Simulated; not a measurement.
# Ti: a test of stability by relaxation and further scans

The task, for Ti: break the symmetry and see whether a relaxation comes back.

Program: an electronic-structure code. Level of theory: DFT PBEsol, scalar-relativistic, plane waves, PAW. These are calculated values, not measurements.

1 further run of the same task is left out (set aside as unsound or not needed).

## (1) Starting point

It takes space group Im-3m (No. 229, cubic). Conventional cell: a = 3.210 Å, b = 3.210 Å, c = 3.210 Å, α = 90.00°, β = 90.00°, γ = 90.00°. Ti (site symmetry m-3m) is surrounded by 8 Ti at 2.78 Å.

As a file:

```
Ti
1.0
     0.00000   -3.21023    3.21023
     3.21023   -3.21023    0.00000
     3.21023    0.00000    3.21023
Ti
4
Direct
  0.00000 0.00000 0.00000
  0.25000 0.25000 0.25000
  0.50000 0.50000 0.50000
  0.75000 0.75000 0.75000
```

It is built from the cell relaxed beforehand with the same method (16.54 Å³/atom).

## (2) The reference: the undisturbed cell on the scan's mesh

input.yaml reads:

```yaml
crystal:
  lattice:
    - [0.0, -3.2102321257, 3.2102321257]
    - [3.2102321257, -3.2102321257, 0.0]
    - [3.2102321257, 0.0, 3.2102321257]
  atoms:
    - { symbol: Ti, position: [0.0, 0.0, 0.0] }
    - { symbol: Ti, position: [0.25, 0.25, 0.25] }
    - { symbol: Ti, position: [0.5, 0.5, 0.5] }
    - { symbol: Ti, position: [0.75, 0.75, 0.75] }
basis:
  ecutwfc: 420
kpoints:
  mp_grid: { grid: [10, 10, 10] }
hamiltonian:
  xc: pbesol
scf:
  occupations: { method: gaussian, width: 0.15 }
output:
  forces: true
  stress: true
  eigenvalues: true
```

Command:

```console
dft run input.yaml --threads 1 --pin off --max-ram 2560MiB --backend cpu --events-out ev --progress --plain --runs-dir out
```

Log, cut to the lines that bear on the results:

```text
Warning: RAYON_NUM_THREADS=1 ignored (pool sized by the plan → 1); use --threads N
[...]
Pseudopotentials: kind: paw
Pseudopotential: Ti, paw, valence charge 12, recommended cutoff 420 eV (normal), Ti.paw
Functional definition: PBEsol
[...]
Crystal: 4 atoms, lattice volume = 66.167 Å³
Basis set: ecut = 420 eV, 1291 PW (Γ), exchange–correlation on 64×64×64 points (8 copies of the dense FFT grid, shifted against one another)
Bands: 29, of which v1, the nominal top of the filled ones, is band 24 counted from 1 (23 counted from 0)
Symmetry: 192 space group operations
Space group: Im-3m (ITA 229), of the structure as read, at distance tolerance 4.0e-5 Å
k-points: 47 of 1000
[...]
SCF iter   1: F=—  HF=-9895.225381 eV  |F-HF|=—  |Δ(HF+E_count)|=         —  Δρ=5.41e-3  dr2=1.17e-2  ethr=1.77e-3  ⟨swp⟩=4.0  Hψ=5123  notcnv=0
[...]
SCF iter   6: F=-9895.220843 eV  HF=-9895.220843 eV  |F-HF|=2.15e-9  |Δ(HF+E_count)|=   9.30e-9  Δρ=2.05e-6  dr2=2.58e-9  ethr=4.53e-11  ⟨swp⟩=2.3  Hψ=4830  notcnv=0
[...]
SCF converged after 6 iterations
Free energy (F): -9895.220843 eV
[...]
E sigma→0 (E₀):  -9895.175216 eV
Entropy (-TS):   -0.091253 eV (-22.813 meV/atom)
Fermi energy:    13.764478 eV
[...]
--- Forces (eV/Å), atoms counted from 1 ---
  atom   1  Ti     0.00000000    -0.00000000    -0.00000000
  atom   2  Ti     0.00000000    -0.00000000    -0.00000000
  atom   3  Ti     0.00000000    -0.00000000     0.00000000
  atom   4  Ti     0.00000000    -0.00000000     0.00000000
[...]
--- Stress (GPa, compression-positive) ---
        0.053050       0.000000       0.000000
       -0.000000       0.053050      -0.000000
        0.000000       0.000000       0.053050
  P = ⅓ Tr σ = 0.0531 GPa (0.531 kbar)
--- Band table (eV; the first three rows and the last of 47) ---
[...]
```

It took 4.5 s on 1 thread of Arm Neoverse V2, shared host; peak memory 0.35 GiB.

The cell is repeated 4 times, 4 atoms in all. The reference gives a free energy of -9895.2208 eV, pressure 0.05 GPa, largest force 0.000 eV/Å and gap on the mesh none (metal).

## (3) The disturbance

All atoms moved at random, sigma 0.25 Å a component. Displacements in the unstrained cell, with the mean shift removed:

| atom | ux (Å) | uy (Å) | uz (Å) |
| --- | --- | --- | --- |
| Ti1 | 0.326 | -0.477 | -0.159 |
| Ti2 | -0.067 | 0.335 | 0.376 |
| Ti3 | 0.085 | 0.117 | -0.098 |
| Ti4 | -0.344 | 0.025 | -0.119 |

## (4) Single point of the disturbed structure

input.yaml reads:

```yaml
crystal:
  lattice:
    - [0.0, -3.2102321257, 3.2102321257]
    - [3.2102321257, -3.2102321257, 0.0]
    - [3.2102321257, 0.0, 3.2102321257]
  atoms:
    - { symbol: Ti, position: [-0.0012014486, 0.1498062253, -0.0484092858] }
    - { symbol: Ti, position: [0.2666904023, 0.1288308127, 0.350443174] }
    - { symbol: Ti, position: [0.4533857484, 0.5101750358, 0.5162150174] }
    - { symbol: Ti, position: [0.781125298, 0.7111879262, 0.6817510944] }
basis:
  ecutwfc: 420
kpoints:
  mp_grid: { grid: [10, 10, 10] }
hamiltonian:
  xc: pbesol
scf:
  occupations: { method: gaussian, width: 0.15 }
output:
  forces: true
  stress: true
  eigenvalues: true
```

Command:

```console
dft run input.yaml --threads 1 --pin off --max-ram 2560MiB --backend cpu --events-out ev --progress --plain --runs-dir out
```

Log, cut to the lines that bear on the results:

```text
Warning: RAYON_NUM_THREADS=1 ignored (pool sized by the plan → 1); use --threads N
[...]
Pseudopotentials: kind: paw
Pseudopotential: Ti, paw, valence charge 12, recommended cutoff 420 eV (normal), Ti.paw
Functional definition: PBEsol
[...]
Crystal: 4 atoms, lattice volume = 66.167 Å³
Basis set: ecut = 420 eV, 1291 PW (Γ), exchange–correlation on 64×64×64 points (8 copies of the dense FFT grid, shifted against one another)
Bands: 29, of which v1, the nominal top of the filled ones, is band 24 counted from 1 (23 counted from 0)
Symmetry: 1 space group operations
Space group: P1 (ITA 1), of the structure as read, at distance tolerance 4.0e-5 Å
k-points: 504 of 1000 (time reversal used)
[...]
SCF iter   1: F=—  HF=-9893.032387 eV  |F-HF|=—  |Δ(HF+E_count)|=         —  Δρ=1.31e-2  dr2=8.97e-2  ethr=1.77e-3  ⟨swp⟩=4.0  Hψ=57681  notcnv=0
[...]
SCF iter   7: F=-9893.003770 eV  HF=-9893.003770 eV  |F-HF|=1.55e-8  |Δ(HF+E_count)|=   1.35e-8  Δρ=5.21e-6  dr2=2.09e-8  ethr=2.08e-10  ⟨swp⟩=4.9  Hψ=49674  notcnv=0
[...]
SCF converged after 7 iterations
Free energy (F): -9893.003770 eV
[...]
E sigma→0 (E₀):  -9892.972473 eV
Entropy (-TS):   -0.062594 eV (-15.649 meV/atom)
Fermi energy:    13.607903 eV
[...]
--- Forces (eV/Å), atoms counted from 1 ---
  atom   1  Ti    -1.06026455     2.65623002     1.77918121
  atom   2  Ti     0.44345149    -2.18950074    -1.81208823
  atom   3  Ti    -1.99395697     0.39580013     1.25067401
  atom   4  Ti     2.61078479    -0.86257704    -1.21781668
[...]
--- Stress (GPa, compression-positive) ---
        6.694045      -0.969952      -1.205948
       -0.969952       9.016886      -1.311286
       -1.205947      -1.311285       7.485024
  P = ⅓ Tr σ = 7.7320 GPa (77.320 kbar)
--- Band table (eV; the first three rows and the last of 504) ---
[...]
```

Wall time 81 s (1 thread of Arm Neoverse V2, shared host); peak memory 0.92 GiB.

## (5) The reference: the undisturbed cell on the scan's mesh

input.yaml reads:

```yaml
crystal:
  lattice:
    - [-1.6051160629, 1.6051160629, 1.6051160629]
    - [1.6051160629, -1.6051160629, 1.6051160629]
    - [3.2102321257, 3.2102321257, 0.0]
  atoms:
    - { symbol: Ti, position: [0.0, 0.0, 0.0] }
    - { symbol: Ti, position: [0.5, 0.5, 0.5] }
basis:
  ecutwfc: 420
kpoints:
  mp_grid: { grid: [12, 12, 8] }
hamiltonian:
  xc: pbesol
scf:
  occupations: { method: gaussian, width: 0.15 }
output:
  forces: true
  stress: true
  eigenvalues: true
  write_density: true
  write_potential: true
  elf: true
  volumetric_format: npy
```

Command:

```console
dft run input.yaml --threads 1 --pin off --max-ram 2560MiB --backend cpu --events-out ev --progress --plain --runs-dir out
```

Log, cut to the lines that bear on the results:

```text
Warning: RAYON_NUM_THREADS=1 ignored (pool sized by the plan → 1); use --threads N
[...]
Pseudopotentials: kind: paw
Pseudopotential: Ti, paw, valence charge 12, recommended cutoff 420 eV (normal), Ti.paw
Functional definition: PBEsol
[...]
Crystal: 2 atoms, lattice volume = 33.083 Å³
Basis set: ecut = 420 eV, 649 PW (Γ), exchange–correlation on 40×40×64 points (8 copies of the dense FFT grid, shifted against one another)
Bands: 16, of which v1, the nominal top of the filled ones, is band 12 counted from 1 (11 counted from 0)
Symmetry: 16 space group operations
Space group: Im-3m (ITA 229), of the structure as read, at distance tolerance 3.2e-5 Å
k-points: 215 of 1152
[...]
SCF iter   1: F=—  HF=-4947.612446 eV  |F-HF|=—  |Δ(HF+E_count)|=         —  Δρ=5.30e-3  dr2=5.49e-3  ethr=1.77e-3  ⟨swp⟩=3.3  Hψ=13849  notcnv=0
[...]
SCF iter   6: F=-4947.610239 eV  HF=-4947.610239 eV  |F-HF|=5.18e-11  |Δ(HF+E_count)|=   1.53e-9  Δρ=7.25e-7  dr2=1.05e-10  ethr=1.94e-11  ⟨swp⟩=3.4  Hψ=15878  notcnv=0
[...]
SCF converged after 6 iterations
Free energy (F): -4947.610239 eV
[...]
E sigma→0 (E₀):  -4947.586453 eV
Entropy (-TS):   -0.047573 eV (-23.786 meV/atom)
Fermi energy:    13.768498 eV
[...]
--- Forces (eV/Å), atoms counted from 1 ---
  atom   1  Ti     0.00000000     0.00000000     0.00000000
  atom   2  Ti     0.00000000     0.00000000     0.00000000
[...]
--- Stress (GPa, compression-positive) ---
       -0.082040       0.086384       0.000000
        0.086384      -0.082040       0.000000
        0.000000      -0.000000       0.085743
  P = ⅓ Tr σ = -0.0261 GPa (-0.261 kbar)
--- Band table (eV; the first three rows and the last of 215) ---
  k-point 0: bands = ["-42.3846", "-42.2198", "-19.0923", "-18.5399", "-18.2964", "-18.2901", "-18.2898", "-18.2897", "7.7419", "11.1925", "13.3155", "14.8032", "14.8034", "14.8037", "15.0649", "16.6889"]
[...]
```

Wall time 6.8 s (1 thread of Arm Neoverse V2, shared host); peak memory 0.37 GiB.

Density in a lattice plane of the grid's cell (edges 2.78 and 4.54 Å, at 0.000 of the third edge), which holds Ti.

Ten even steps from ' ' (0.19 e/Å³) to '@' (10.23 e/Å³):
```
@@%%++::              ::++%%
**++--..              ..--++
::....                  ....
                            
                            
                            
                            
                            
                            
                            
                            
                            
                            
                            
                            
                            
::....                  ....
**++--..              ..--++
@@%%++::              ::++%%
@@@@##--              --##@@
```
Columns run along the first of these edges and rows up along the second, over one cell in 14 and 20 even steps from the bottom left corner. Atoms in the plane (fractional): Ti at (0.00, 0.00).

ELF in the same plane.

Values, 12 rows by 8 columns:
```
0.45 0.61 0.41 0.14 0.25 0.14 0.41 0.61
0.46 0.34 0.16 0.26 0.46 0.26 0.16 0.34
0.17 0.18 0.29 0.48 0.58 0.48 0.29 0.18
0.45 0.45 0.45 0.46 0.46 0.46 0.45 0.45
0.51 0.46 0.36 0.28 0.26 0.28 0.36 0.46
0.47 0.40 0.29 0.21 0.18 0.21 0.29 0.40
0.51 0.46 0.36 0.28 0.26 0.28 0.36 0.46
0.45 0.45 0.45 0.46 0.46 0.46 0.45 0.45
0.17 0.18 0.29 0.48 0.58 0.48 0.29 0.18
0.46 0.34 0.16 0.26 0.46 0.26 0.16 0.34
0.45 0.61 0.41 0.14 0.25 0.14 0.41 0.61
0.00 0.39 0.53 0.14 0.18 0.14 0.53 0.39
```
Columns run along the first of these edges and rows up along the second, over one cell in 8 and 12 even steps from the bottom left corner. Atoms in the plane (fractional): Ti at (0.00, 0.00).

Both are smooth fields of the valence electrons: close to the nuclei they are not physical.

The highest ELF values outside the cores: 0.59 between the atoms, 1.8 Å from Ti.

The cell is repeated 2 times, 2 atoms in all. The reference gives a free energy of -4947.6102 eV, pressure -0.03 GPa, largest force 0.000 eV/Å and gap on the mesh none (metal).

## (6) The disturbance

All atoms moved at random, sigma 0.25 Å a component. Displacements in the unstrained cell, with the mean shift removed:

| atom | ux (Å) | uy (Å) | uz (Å) |
| --- | --- | --- | --- |
| Ti1 | 0.296 | -0.147 | -0.155 |
| Ti2 | -0.296 | 0.147 | 0.155 |

## (7) The disturbed cell, one point

Changes to input.yaml since step 5:

```diff
@@ -6,4 +6,4 @@
   atoms:
-    - { symbol: Ti, position: [0.0, 0.0, 0.0] }
-    - { symbol: Ti, position: [0.5, 0.5, 0.5] }
+    - { symbol: Ti, position: [-0.1174366669, 0.0205746951, 0.0233093529] }
+    - { symbol: Ti, position: [0.6174366669, 0.4794253049, 0.4766906471] }
 basis:
@@ -20,5 +20 @@
   eigenvalues: true
-  write_density: true
-  write_potential: true
-  elf: true
-  volumetric_format: npy
```

Command:

```console
dft run input.yaml --threads 1 --pin off --max-ram 2560MiB --backend cpu --events-out ev --progress --plain --runs-dir out
```

Log, cut to the lines that bear on the results:

```text
Warning: RAYON_NUM_THREADS=1 ignored (pool sized by the plan → 1); use --threads N
[...]
Pseudopotentials: kind: paw
Pseudopotential: Ti, paw, valence charge 12, recommended cutoff 420 eV (normal), Ti.paw
Functional definition: PBEsol
[...]
Crystal: 2 atoms, lattice volume = 33.083 Å³
Basis set: ecut = 420 eV, 649 PW (Γ), exchange–correlation on 40×40×64 points (8 copies of the dense FFT grid, shifted against one another)
Bands: 16, of which v1, the nominal top of the filled ones, is band 12 counted from 1 (11 counted from 0)
Symmetry: 2 space group operations
Space group: P-1 (ITA 2), of the structure as read, at distance tolerance 3.2e-5 Å
k-points: 580 of 1152
[...]
SCF iter   1: F=—  HF=-4947.530315 eV  |F-HF|=—  |Δ(HF+E_count)|=         —  Δρ=7.74e-3  dr2=1.51e-2  ethr=1.77e-3  ⟨swp⟩=3.2  Hψ=37391  notcnv=0
[...]
SCF iter   7: F=-4947.525361 eV  HF=-4947.525361 eV  |F-HF|=4.19e-10  |Δ(HF+E_count)|=   2.34e-8  Δρ=1.91e-6  dr2=1.21e-9  ethr=4.17e-10  ⟨swp⟩=4.8  Hψ=34558  notcnv=0
[...]
SCF converged after 7 iterations
Free energy (F): -4947.525361 eV
[...]
E sigma→0 (E₀):  -4947.509867 eV
Entropy (-TS):   -0.030986 eV (-15.493 meV/atom)
Fermi energy:    13.812560 eV
[...]
--- Forces (eV/Å), atoms counted from 1 ---
  atom   1  Ti    -0.83501936    -0.44234296     0.38949376
  atom   2  Ti     0.83501936     0.44234296    -0.38949376
[...]
--- Stress (GPa, compression-positive) ---
        7.765358      -1.638056      -0.113682
       -1.638057       3.376594      -2.847618
       -0.113681      -2.847617      -3.111274
  P = ⅓ Tr σ = 2.6769 GPa (26.769 kbar)
--- Band table (eV; the first three rows and the last of 580) ---
  k-point 0: bands = ["-42.4423", "-42.2067", "-19.2631", "-18.5132", "-18.3883", "-18.3580", "-18.2462", "-18.2083", "7.8021", "11.1783", "13.5687", "13.9108", "14.7914", "15.1101", "15.8461", "16.1529"]
[...]
```

Run time: 15 s. Hardware: 1 thread of Arm Neoverse V2, shared host; peak memory 0.52 GiB.

## (8) Relaxing from there

Changes to input.yaml since step 7:

```diff
@@ -20 +20,5 @@
   eigenvalues: true
+relax:
+  adjacent_minimum: "off"
+  f_tol: 0.01
+  max_steps: 80
```

Command:

```console
dft run input.yaml --threads 1 --pin off --max-ram 2560MiB --backend cpu --events-out ev --progress --plain --runs-dir out
```

Log, cut to the lines that bear on the results:

```text
Warning: output.stress: scf.convergence.dr2_threshold = 1e-7 eV (the SCF's general default) is looser than the 2e-10 eV advised for a printed stress (1e-10 eV for each atom of the cell: 2). What an SCF threshold leaves in a stress goes as its square root, and in the free energy as the [...]
Warning: RAYON_NUM_THREADS=1 ignored (pool sized by the plan → 1); use --threads N
[...]
Pseudopotentials: kind: paw
Pseudopotential: Ti, paw, valence charge 12, recommended cutoff 420 eV (normal), Ti.paw
Functional definition: PBEsol
[...]
Crystal: 2 atoms, lattice volume = 33.083 Å³
Basis set: ecut = 420 eV, 649 PW (Γ), exchange–correlation on 40×40×64 points (8 copies of the dense FFT grid, shifted against one another)
Bands: 16, of which v1, the nominal top of the filled ones, is band 12 counted from 1 (11 counted from 0)
Symmetry: 2 space group operations
Space group: P-1 (ITA 2), of the structure as read, at distance tolerance 3.2e-5 Å
k-points: 580 of 1152
[...]
SCF converged after 6 iterations
Free energy (F): -4947.697725 eV
[...]
E sigma→0 (E₀):  -4947.682259 eV
Entropy (-TS):   -0.030930 eV (-15.465 meV/atom)
Fermi energy:    13.809041 eV
[...]
--- Forces (eV/Å), atoms counted from 1 ---
  atom   1  Ti    -0.00085590    -0.00131589    -0.00206556
  atom   2  Ti     0.00085590     0.00131589     0.00206556
[...]
--- Stress (GPa, compression-positive) ---
        1.412849      -4.065101      -0.001959
       -4.065101       1.407188       0.002022
       -0.001959       0.002022      -0.661521
  P = ⅓ Tr σ = 0.7195 GPa (7.195 kbar)
--- Band table (eV; the first three rows and the last of 580) ---
  k-point 0: bands = ["-42.4218", "-42.2551", "-19.1664", "-18.5193", "-18.3579", "-18.3522", "-18.3270", "-18.2811", "7.7493", "11.2035", "13.4347", "14.5932", "15.0251", "15.0584", "15.1097", "16.2406"]
[...]
--- Relaxed structure (5 steps of the walk, 4 accepted, 0 SCFs on fresh bases) ---
  F+E_penalty+E_count = -4947.69772464 eV   max|allowed force component| = 2.066e-3 eV/Å
  atoms:
    - { symbol: Ti, position: [-0.05220659900687511, 0.052538570124995444, 6.86524426860291e-5] }
    - { symbol: Ti, position: [0.5522065990068751, 0.4474614298750046, 0.49993134755731394] }
```

It took 79 s on 1 thread of Arm Neoverse V2, shared host; peak memory 0.54 GiB.

Relaxation path:

```csv
step,energy from step 1 (eV/cell),largest force component (eV/Å)
1,0.0000,0.8346
2,-0.1256,0.3236
3,-0.1721,0.0281
4,-0.1719,0.0308
5,-0.1724,0.0021
```

Step 1 is the start. Step 4 was tried and not accepted.

## (9) Zero of energy

The reference gives a free energy of -2473.8041 eV, pressure 0.08 GPa, largest force 0.000 eV/Å and gap on the mesh none (metal). It was computed beforehand with the settings of the runs below.

## (10) Breaking the symmetry

Cell sheared at random, sigma 0.03. Displacements in the unstrained cell, with the mean shift removed:

| atom | ux (Å) | uy (Å) | uz (Å) |
| --- | --- | --- | --- |
| Ti1 | 0.000 | 0.000 | 0.000 |

Strain (xx, yy, zz, yz, xz, xy; engineering shear): (0.0243, 0.0242, -0.0485, -0.0585, 0.0179, 0.0085).

(Continued in part 2 of 2.)
